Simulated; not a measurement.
# Fe3Mo3C: relaxation and properties

The task, for Fe3Mo3C: relax cell and atoms and see whether it has a gap, which orbitals make up the states near it and how charge is shared.

Program: an electronic-structure code. Level of theory: DFT PBE, scalar-relativistic, plane waves, PAW. These are calculated values, not measurements.

## 1. Starting point

It takes space group Fd-3m (No. 227, cubic). Conventional cell: a = 11.065 Å, b = 11.065 Å, c = 11.065 Å, α = 90.00°, β = 90.00°, γ = 90.00°. Around Fe (site symmetry -3m) lie 6 Fe at 2.36 Å. Around Fe (site symmetry 3m) lie 6 Fe at 2.36 to 2.40 Å. Mo (site symmetry 2mm) has 2 C at 2.14 Å as nearest neighbours. C (site symmetry -3m) has 6 Mo at 2.14 Å as nearest neighbours.

Coordinates:

```cif
data_structure
_symmetry_space_group_name_H-M 'P 1'
_symmetry_Int_Tables_number 1
_cell_length_a 7.8240
_cell_length_b 7.8240
_cell_length_c 7.8240
_cell_angle_alpha 60.000
_cell_angle_beta 60.000
_cell_angle_gamma 60.000
_cell_volume 338.67
loop_
_atom_site_label
_atom_site_type_symbol
_atom_site_fract_x
_atom_site_fract_y
_atom_site_fract_z
_atom_site_occupancy
Fe1 Fe 0.62500 0.12500 0.12500 1
Fe2 Fe 0.12500 0.62500 0.12500 1
Fe3 Fe 0.12500 0.12500 0.62500 1
Fe4 Fe 0.12500 0.12500 0.12500 1
Fe5 Fe 0.23016 0.92328 0.92328 1
Fe6 Fe 0.92328 0.23016 0.92328 1
Fe7 Fe 0.92328 0.92328 0.23016 1
Fe8 Fe 0.92328 0.92328 0.92328 1
Fe9 Fe 0.01984 0.32672 0.32672 1
Fe10 Fe 0.32672 0.01984 0.32672 1
Fe11 Fe 0.32672 0.32672 0.01984 1
Fe12 Fe 0.32672 0.32672 0.32672 1
Mo1 Mo 0.29700 0.29700 0.70300 1
Mo2 Mo 0.70300 0.70300 0.29700 1
Mo3 Mo 0.29700 0.70300 0.29700 1
Mo4 Mo 0.70300 0.29700 0.70300 1
Mo5 Mo 0.70300 0.29700 0.29700 1
Mo6 Mo 0.29700 0.70300 0.70300 1
Mo7 Mo 0.95300 0.95300 0.54700 1
Mo8 Mo 0.54700 0.54700 0.95300 1
Mo9 Mo 0.95300 0.54700 0.95300 1
Mo10 Mo 0.54700 0.95300 0.54700 1
Mo11 Mo 0.54700 0.95300 0.95300 1
Mo12 Mo 0.95300 0.54700 0.54700 1
C1 C 0.12500 0.62500 0.62500 1
C2 C 0.62500 0.12500 0.62500 1
C3 C 0.62500 0.62500 0.12500 1
C4 C 0.62500 0.62500 0.62500 1
```

The structure comes from the Materials Project (structure only).

## 2. Probe: one point at the start

Input file input.yaml:

```yaml
crystal:
  lattice:
    - [0.0, 5.532413, 5.532413]
    - [5.532413, 0.0, 5.532413]
    - [5.532413, 5.532413, 0.0]
  atoms:
    - { symbol: Fe, position: [0.625, 0.125, 0.125], spin: 4.0 }
    - { symbol: Fe, position: [0.125, 0.625, 0.125], spin: 4.0 }
    - { symbol: Fe, position: [0.125, 0.125, 0.625], spin: 4.0 }
    - { symbol: Fe, position: [0.125, 0.125, 0.125], spin: 4.0 }
    - { symbol: Fe, position: [0.230156, 0.92328133, 0.92328133], spin: -4.0 }
    - { symbol: Fe, position: [0.92328133, 0.230156, 0.92328133], spin: -4.0 }
    - { symbol: Fe, position: [0.92328133, 0.92328133, 0.230156], spin: -4.0 }
    - { symbol: Fe, position: [0.92328133, 0.92328133, 0.92328133], spin: -4.0 }
    - { symbol: Fe, position: [0.019844, 0.32671867, 0.32671867], spin: -4.0 }
    - { symbol: Fe, position: [0.32671867, 0.019844, 0.32671867], spin: -4.0 }
    - { symbol: Fe, position: [0.32671867, 0.32671867, 0.019844], spin: -4.0 }
    - { symbol: Fe, position: [0.32671867, 0.32671867, 0.32671867], spin: -4.0 }
    - { symbol: Mo, position: [0.296997, 0.296997, 0.703003] }
    - { symbol: Mo, position: [0.703003, 0.703003, 0.296997] }
    - { symbol: Mo, position: [0.296997, 0.703003, 0.296997] }
    - { symbol: Mo, position: [0.703003, 0.296997, 0.703003] }
    - { symbol: Mo, position: [0.703003, 0.296997, 0.296997] }
    - { symbol: Mo, position: [0.296997, 0.703003, 0.703003] }
    - { symbol: Mo, position: [0.953003, 0.953003, 0.546997] }
    - { symbol: Mo, position: [0.546997, 0.546997, 0.953003] }
    - { symbol: Mo, position: [0.953003, 0.546997, 0.953003] }
    - { symbol: Mo, position: [0.546997, 0.953003, 0.546997] }
    - { symbol: Mo, position: [0.546997, 0.953003, 0.953003] }
    - { symbol: Mo, position: [0.953003, 0.546997, 0.546997] }
    - { symbol: C, position: [0.125, 0.625, 0.625] }
    - { symbol: C, position: [0.625, 0.125, 0.625] }
    - { symbol: C, position: [0.625, 0.625, 0.125] }
    - { symbol: C, position: [0.625, 0.625, 0.625] }
basis:
  ecutwfc: 420
kpoints:
  mp_grid: { grid: [4, 4, 4] }
hamiltonian:
  xc: pbe
scf:
  occupations: { method: gaussian, width: 0.1 }
  lower_state_search: "off"
output:
  forces: true
  stress: true
  eigenvalues: true
  populations: true
magnetization:
  spin_polarized: true
```

On the command line:

```sh
$ dft run input.yaml --threads 4 --pin off --max-ram 10240MiB --backend cpu --events-out ev --progress --plain --runs-dir out
```

Standard output, shortened:

```text
[...]
SCF converged after 24 iterations
Magnetization: 2.1895 μB (189.0947 up, 186.9053 down)
Absolute magnetization: 6.7425 μB (∫|ρ↑−ρ↓|, with the PAW one-centre terms)
Spin contamination: 1.2652 ħ² per cell (⟨S²⟩ above its minimum at these occupations)
[...]
Free energy (F): -114243.497356 eV
[...]
E sigma→0 (E₀):  -114243.442625 eV
Entropy (-TS):   -0.109461 eV (-3.909 meV/atom)
Fermi energy:    20.120640 eV
[...]
--- Forces (eV/Å), atoms counted from 1 ---
  atom   1  Fe     0.00000000    -0.00000000     0.00000000
  atom   2  Fe     0.00000000    -0.00000000     0.00000000
  atom   3  Fe     0.00000000     0.00000000    -0.00000000
[...]
     6     Fe     15.7451    -0.2164
     7     Fe     15.7451    -0.2164
     8     Fe     15.7451    -0.2164
     9     Fe     15.7451    -0.2164
    10     Fe     15.7451    -0.2164
    11     Fe     15.7451    -0.2164
    12     Mo     13.7969    -0.0018
    13     Mo     13.7969    -0.0018
    14     Mo     13.7969    -0.0018
    15     Mo     13.7969    -0.0018
    16     Mo     13.7969    -0.0018
    17     Mo     13.7969    -0.0018
    18     Mo     13.7969    -0.0018
    19     Mo     13.7969    -0.0018
    20     Mo     13.7969    -0.0018
    21     Mo     13.7969    -0.0018
    22     Mo     13.7969    -0.0018
    23     Mo     13.7969    -0.0018
    24      C      4.6432    -0.0111
    25      C      4.6432    -0.0111
    26      C      4.6432    -0.0111
    27      C      4.6432    -0.0111
  spilling = 0.008305 (of n_electrons = 376.000000)
```

Wall time 93 s (4 threads of Arm Neoverse V1, shared host); peak memory 2.4 GiB.

Per atom:

```tsv
atom	moment in the atom's sphere (μB)	Löwdin electrons
Fe1	0.99	15.70
Fe2	0.99	15.70
Fe3	0.99	15.70
Fe4	0.99	15.70
Fe5	-0.21	15.75
Fe6	-0.21	15.75
Fe7	-0.21	15.75
Fe8	-0.21	15.75
Fe9	-0.21	15.75
Fe10	-0.21	15.75
Fe11	-0.21	15.75
Fe12	-0.21	15.75
Mo13	0.00	13.80
Mo14	0.00	13.80
Mo15	0.00	13.80
Mo16	0.00	13.80
Mo17	0.00	13.80
Mo18	0.00	13.80
Mo19	0.00	13.80
Mo20	0.00	13.80
Mo21	0.00	13.80
Mo22	0.00	13.80
Mo23	0.00	13.80
Mo24	0.00	13.80
C25	0.00	4.64
C26	0.00	4.64
C27	0.00	4.64
C28	0.00	4.64
```

The Löwdin counts miss 3.12 of the 376 electrons, which the atomic orbitals do not span, so they are no charges.

From the probe: pressure -2.2 GPa, largest force 0.14 eV/Å, gap on this mesh none (metal). By this gap the next run takes a mesh of 6×6×6.

(Continued in part 2 of 3.)
